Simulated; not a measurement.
# GeAsH₂ (doublet): one geometry, many settings at a displaced geometry (v1)

What do other methods and options give for GeAsH₂ (doublet) at this geometry, and how long do they take?

The runs use an electronic-structure code, Gaussian basis; the settings change from run to run.

23 further runs of the same task are left out: 9 that didn't finish, 14 set aside as unsound or not needed. Runs told in other sessions of the task aren't counted.

## (1) What is computed

The geometry is a PBE0/def2-TZVP stationary point (not a proven minimum) with its atoms shifted at random (size 0.040 Å). No spin-orbit coupling is included. The filled d shell of Ge, As may be among the frozen orbitals whatever the setting's name suggests.

4 atoms, charge 0, spin multiplicity 2.

Atoms are counted from 1 here; the program's logs count them from 0.

Bond lengths: Ge1–As2 2.478 Å, Ge1–H3 1.641 Å, As2–H4 1.537 Å. Angles: As2–Ge1–H3 88.0°, Ge1–As2–H4 94.2°.

## (2) MP2 on ROHF/6-31G

in.yaml

```yaml
crystal:
  periodic: [false, false, false]
  atoms:
    - {symbol: Ge, position_ang: [0.000475, -0.043618, 1.258395]}
    - {symbol: As, position_ang: [-0.000358, 0.040807, -1.218383]}
    - {symbol: H, position_ang: [0.047606, 1.596356, 1.257019]}
    - {symbol: H, position_ang: [-0.055171, -1.486171, -1.382675]}
basis:
  gaussian: {orbitals: 6-31G}
magnetization: {spin_polarized: false, initial_magnetization: 1}
correlation: {method: mp2, electrons: valence}
output: {forces: true}
```

Started as:

```
> dft run in.yaml --threads 1 --pin off --events-out ev --progress --plain --max-ram 2393MiB
```

The log of the run:

```text
Functional definition: HF
  name "HF"
  cite "Fock, Z. Phys. 61, 126 (1930) doi:10.1007/BF01340294"
  parent pbe
  exchange = exact_x
  correlation = 0
570 factors; integrals over basis functions are off by at most 5.1e-4 eV
mean field evaluation 1: about -117279.0783 eV, gradient 1.0e1 eV
mean field evaluation 2: about -117279.1181 eV, gradient 1.0e1 eV
mean field evaluation 4: about -117279.8608 eV, gradient 1.6e0 eV
mean field evaluation 8: about -117279.8922 eV, gradient 3.1e-1 eV
mean field evaluation 16: about -117279.8979 eV, gradient 1.1e-1 eV
mean field evaluation 32: about -117280.5840 eV, gradient 1.1e0 eV
mean field -117280.65325039 eV, -4309.9845112698 hartree, gradient 2.0e-6 eV, S^2 0.750000; 5 other end points of the search recorded, 0 dependent functions left out
mean field evaluation 64: about -117279.1363 eV, gradient 8.3e0 eV
mean field evaluation 96: about -117280.7029 eV, gradient 2.4e-1 eV
mean field evaluation 128: about -117280.6298 eV, gradient 6.7e-1 eV
18 core orbitals not correlated: weight in the atoms' cores, before any rotation towards them, 1.000 or more for the frozen orbitals, at most 0.000 for the correlated occupied ones
reference -117280.65325039 eV, -4309.9845112698 hartree; 16, 15 occupied and 28, 29 virtual orbitals, 570 factors
second order -10.63537199 eV of doubles, -0.02230667 eV of singles
the calculation of the forces begins
Total energy: -117291.31092905 eV, -4310.3761737366 hartree
Atom 0 at     0.000475    -0.043618     1.258395 Å, force     0.016496     0.468637     0.641086 eV/Å
Atom 1 at    -0.000358     0.040807    -1.218383 Å, force     0.000840    -0.024471    -0.656517 eV/Å
Atom 2 at     0.047606     1.596356     1.257019 Å, force    -0.010764    -0.319501     0.151813 eV/Å
Atom 3 at    -0.055171    -1.486171    -1.382675 Å, force    -0.006572    -0.124665    -0.136382 eV/Å
Dipole moment:    -0.005330    -0.101012     0.136836 e Å
```

Run time: 14 s. Hardware: 1 thread of Arm Neoverse V1, shared host.

## (3) MP2 on UHF/cc-pVDZ

Edit in.yaml of step 2 so:

```diff
@@ -8,5 +8,6 @@
 basis:
-  gaussian: {orbitals: 6-31G}
-magnetization: {spin_polarized: false, initial_magnetization: 1}
-correlation: {method: mp2, electrons: valence}
+  gaussian: {orbitals: cc-pVDZ}
+magnetization: {spin_polarized: true, initial_magnetization: 1}
+correlation: {method: mp2, electrons: outside_noble_gas}
+scf: {lower_state_search: off}
 output: {forces: true}
```

The command is unchanged.

The log of the run, shortened:

```text
Functional definition: HF
  name "HF"
  cite "Fock, Z. Phys. 61, 126 (1930) doi:10.1007/BF01340294"
  parent pbe
[...]
745 factors; integrals over basis functions are off by at most 1.3e-3 eV
[...]
mean field -117298.23862816 eV, -4310.6307619832 hartree, gradient 2.8e-6 eV, S^2 0.940896; 0 other end points of the search recorded, 0 dependent functions left out
28 core orbitals not correlated: weight in the atoms' cores, before any rotation towards them, 1.000 or more for the frozen orbitals, at most 0.000 for the correlated occupied ones
reference -117298.23862816 eV, -4310.6307619832 hartree; 6, 5 occupied and 30, 31 virtual orbitals, 745 factors
second order -4.38294842 eV of doubles, -0.00000000 eV of singles
[...]
Total energy: -117302.62157658 eV, -4310.7918323668 hartree
Atom 0 at     0.000475    -0.043618     1.258395 Å, force     0.056145     0.478875     0.177961 eV/Å
Atom 1 at    -0.000358     0.040807    -1.218383 Å, force     0.048334    -0.091438    -0.209927 eV/Å
Atom 2 at     0.047606     1.596356     1.257019 Å, force    -0.060686    -0.524471    -0.022996 eV/Å
Atom 3 at    -0.055171    -1.486171    -1.382675 Å, force    -0.043794     0.137033     0.054963 eV/Å
Dipole moment:    -0.017892    -0.066989     0.064854 e Å
Checks for a lower state left out: starts, cluster_reference, orbital_swaps, neighbouring_geometries, increment
```

Run time: 7.5 s. Hardware: 1 thread of Arm Neoverse V1, shared host.

From the report: ⟨S²⟩ of the determinant 0.941 (pure doublet: 0.75).

## (4) CASSCF(3,8)/6-31G

in.yaml

```yaml
crystal:
  periodic: [false, false, false]
  atoms:
    - {symbol: Ge, position_ang: [0.000475, -0.043618, 1.258395]}
    - {symbol: As, position_ang: [-0.000358, 0.040807, -1.218383]}
    - {symbol: H, position_ang: [0.047606, 1.596356, 1.257019]}
    - {symbol: H, position_ang: [-0.055171, -1.486171, -1.382675]}
basis:
  gaussian: {orbitals: 6-31G}
magnetization: {spin_polarized: false, initial_magnetization: 1}
correlation: {active_space: {window: {electrons: 3, orbitals: 8}, states: [{multiplicity: 2, weights: [0.5, 1]}]}}
scf: {lower_state_search: light}
output: {forces: true}
```

Same command.

The log of the run, shortened:

```text
Functional definition: HF
  name "HF"
  cite "Fock, Z. Phys. 61, 126 (1930) doi:10.1007/BF01340294"
  parent pbe
[...]
1001 factors; integrals over basis functions are off by at most 1.0e-7 eV
[...]
mean field -117280.65352574 eV, -4309.9845213889 hartree, gradient 2.4e-6 eV, S^2 0.750000; 5 other end points of the search recorded, 0 dependent functions left out
reference -117280.65352574 eV, -4309.9845213889 hartree; 34, 33 occupied and 28, 29 virtual orbitals, 1001 factors
state -117281.12626141 eV, -4310.0018941044 hartree
state -117280.71179935 eV, -4309.9866629044 hartree
[...]
Total energy: -117280.84995337 eV, -4309.9917399710 hartree
Atom 0 at     0.000475    -0.043618     1.258395 Å, force     0.029089     1.166026    -0.345983 eV/Å
Atom 1 at    -0.000358     0.040807    -1.218383 Å, force    -0.032553    -0.795303     0.162299 eV/Å
Atom 2 at     0.047606     1.596356     1.257019 Å, force    -0.011218    -0.618968     0.508116 eV/Å
Atom 3 at    -0.055171    -1.486171    -1.382675 Å, force     0.014682     0.248245    -0.324431 eV/Å
Dipole moment:    -0.002501    -0.117092     0.099296 e Å
```

Wall time 21 s (1 thread of Arm Neoverse V1, shared host).

From the report: 224 determinants; active occupations (of the averaged states) 1.56, 1.30, 0.11, 0.03, 0.00, 0.00, 0.00, 0.00.

## (5) BCCD on ROHF/cc-pVDZ

Edit in.yaml of step 4 so:

```diff
@@ -8,6 +8,5 @@
 basis:
-  gaussian: {orbitals: 6-31G}
+  gaussian: {orbitals: cc-pVDZ}
 magnetization: {spin_polarized: false, initial_magnetization: 1}
-correlation: {active_space: {window: {electrons: 3, orbitals: 8}, states: [{multiplicity: 2, weights: [0.5, 1]}]}}
-scf: {lower_state_search: light}
+correlation: {method: bccd, electrons: outside_noble_gas}
 output: {forces: true}
```

Launched as before.

The log of the run, shortened:

```text
Functional definition: HF
  name "HF"
  cite "Fock, Z. Phys. 61, 126 (1930) doi:10.1007/BF01340294"
  parent pbe
[...]
745 factors; integrals over basis functions are off by at most 1.3e-3 eV
[...]
mean field -117298.12936410 eV, -4310.6267466028 hartree, gradient 2.8e-6 eV, S^2 0.750000; 7 other end points of the search recorded, 0 dependent functions left out
[...]
determinant -117298.12936410 eV, -4310.6267466028 hartree, with singles and doubles -117303.76136264 eV, -4310.8337187316 hartree
determinant -117297.22933075 eV, -4310.5936709875 hartree, with singles and doubles -117303.37326902 eV, -4310.8194565544 hartree
determinant -117298.12936410 eV, -4310.6267466028 hartree, with singles and doubles -117303.76114651 eV, -4310.8337107892 hartree
determinant -117297.22933075 eV, -4310.5936709875 hartree, with singles and doubles -117303.37894429 eV, -4310.8196651165 hartree
28 core orbitals not correlated: weight in the atoms' cores, before any rotation towards them, 1.000 or more for the frozen orbitals, at most 0.000 for the correlated occupied ones
reference -117298.12936410 eV, -4310.6267466028 hartree; 6, 5 occupied and 30, 31 virtual orbitals, 745 factors
second order -4.53890031 eV of doubles, -0.05245226 eV of singles
cycle   1  -5.62701532 eV  change    4.8e-3 eV  update   6.2e-3
[...]
cycle  18  -5.62476167 eV  change    2.2e-7 eV  update   4.2e-7
[...]
Total energy: -117303.75412577 eV, -4310.8334527817 hartree
Atom 0 at     0.000475    -0.043618     1.258395 Å, force     0.018378     0.561910     0.172926 eV/Å
Atom 1 at    -0.000358     0.040807    -1.218383 Å, force    -0.000258    -0.076980    -0.275028 eV/Å
Atom 2 at     0.047606     1.596356     1.257019 Å, force    -0.016196    -0.494820     0.108915 eV/Å
Atom 3 at    -0.055171    -1.486171    -1.382675 Å, force    -0.001924     0.009890    -0.006813 eV/Å
Dipole moment:    -0.004144    -0.092147     0.063719 e Å
```

Wall time 29 s (1 thread of Arm Neoverse V1, shared host).

From the report: correlation -5.6248 eV; largest double amplitude 0.07.

## (6) CISD/cc-pVDZ

Edit in.yaml of step 5 so:

```diff
@@ -10,3 +10,4 @@
 magnetization: {spin_polarized: false, initial_magnetization: 1}
-correlation: {method: bccd, electrons: outside_noble_gas}
+correlation: {active_space: {ras: {orbitals: [5, 1, 30], electrons: 11, max_holes: 2, max_particles: 2}, fixed_orbitals: true}}
+accuracy: high
 output: {forces: true}
```

Same command.

The log of the run, shortened:

```text
Functional definition: HF
  name "HF"
  cite "Fock, Z. Phys. 61, 126 (1930) doi:10.1007/BF01340294"
  parent pbe
[...]
1338 factors; integrals over basis functions are off by at most 4.6e-9 eV
[...]
mean field -117298.12947853 eV, -4310.6267508080 hartree, gradient 1.9e-8 eV, S^2 0.750000; 5 other end points of the search recorded, 0 dependent functions left out
reference -117298.12947853 eV, -4310.6267508080 hartree; 34, 33 occupied and 30, 31 virtual orbitals, 1338 factors
state -117303.26502760 eV, -4310.8154787556 hartree
[...]
Total energy: -117303.26502760 eV, -4310.8154787556 hartree
Atom 0 at     0.000475    -0.043618     1.258395 Å, force     0.019943     0.664631     0.088594 eV/Å
Atom 1 at    -0.000358     0.040807    -1.218383 Å, force    -0.006085    -0.199176    -0.202425 eV/Å
Atom 2 at     0.047606     1.596356     1.257019 Å, force    -0.017218    -0.580533     0.120512 eV/Å
Atom 3 at    -0.055171    -1.486171    -1.382675 Å, force     0.003360     0.115077    -0.006681 eV/Å
Dipole moment:    -0.003584    -0.092078     0.076053 e Å
```

Wall time 20 s (1 thread of Arm Neoverse V1, shared host).

From the report: 59,286 determinants.

## (7) HF (UHF)/cc-pVDZ

in.yaml

```yaml
crystal:
  periodic: [false, false, false]
  atoms:
    - {symbol: Ge, position_ang: [0.000475, -0.043618, 1.258395]}
    - {symbol: As, position_ang: [-0.000358, 0.040807, -1.218383]}
    - {symbol: H, position_ang: [0.047606, 1.596356, 1.257019]}
    - {symbol: H, position_ang: [-0.055171, -1.486171, -1.382675]}
basis:
  gaussian: {orbitals: cc-pVDZ}
magnetization: {spin_polarized: true, initial_magnetization: 1}
hamiltonian: {xc: hf}
output: {forces: true, orbitals: {seedname: orbitals}}
```

Launched as before.

The log of the run, shortened:

```text
Functional definition: HF
  name "HF"
  cite "Fock, Z. Phys. 61, 126 (1930) doi:10.1007/BF01340294"
  parent pbe
[...]
745 factors; integrals over basis functions are off by at most 1.3e-3 eV
[...]
mean field -117298.23862816 eV, -4310.6307619832 hartree, gradient 1.4e-6 eV, S^2 0.940896; 7 other end points of the search recorded, 0 dependent functions left out
[...]
reference -117298.23862816 eV, -4310.6307619832 hartree; 34, 33 occupied and 30, 31 virtual orbitals, 745 factors
Total energy: -117298.23862816 eV, -4310.6307619832 hartree
Atom 0 at     0.000475    -0.043618     1.258395 Å, force     0.107548     1.039497    -0.163576 eV/Å
Atom 1 at    -0.000358     0.040807    -1.218383 Å, force     0.075946    -0.573652    -0.050052 eV/Å
Atom 2 at     0.047606     1.596356     1.257019 Å, force    -0.105147    -0.772620     0.299771 eV/Å
Atom 3 at    -0.055171    -1.486171    -1.382675 Å, force    -0.078347     0.306775    -0.086143 eV/Å
Dipole moment:    -0.041906    -0.102618     0.138378 e Å
```

Run time: 16 s. Hardware: 1 thread of Arm Neoverse V1, shared host.

From the report: ⟨S²⟩ of the determinant 0.941 (pure doublet: 0.75).

## (8) All runs side by side

Where basis and cores are those of an earlier UCCSDT(Q)/cc-pVDZ run (-117303.9782 eV), and the records show the same count of frozen orbitals and kind of state, the miss against it is given; a blank cell means that this couldn't be shown.

| level | correlated | functions | energy (eV) | from UCCSDT(Q) (meV) | time |
| --- | --- | --- | --- | --- | --- |
| MP2 on ROHF/6-31G | valence | 62 | -117291.3109 |  | 14 s |
| MP2 on UHF/cc-pVDZ | outside noble gas | 64 | -117302.6216 | 1356.6 | 7.5 s |
| CASSCF(3,8)/6-31G (mean of several states) |  | 62 | -117280.8500 |  | 21 s |
| BCCD on ROHF/cc-pVDZ | outside noble gas | 64 | -117303.7541 | 224.1 | 29 s |
| CISD/cc-pVDZ | outside noble gas | 64 | -117303.2650 | 713.2 | 20 s |
| HF (UHF)/cc-pVDZ |  | 64 | -117298.2386 | 5739.6 | 16 s |

## (9) Outcome

```
quantity                       value
    runs                           6
quickest   MP2 on UHF/cc-pVDZ, 7.5 s
 slowest  BCCD on ROHF/cc-pVDZ, 29 s
```

Total energies in different bases, with other cores or another treatment of relativity can't be set against each other. «valence» and «outside noble gas» are the program's key words; the logs give how many orbitals each freezes, and for Ga to Kr the 3d shell needn't follow the word's plain sense. BCCD on ROHF/cc-pVDZ took 4 times as long as MP2 on UHF/cc-pVDZ; the jobs differ in more than the method. Among the correlated runs with a miss given, it spans +224 to +1357 meV. Hartree-Fock, CASSCF and CASCI lack dynamic correlation by design.
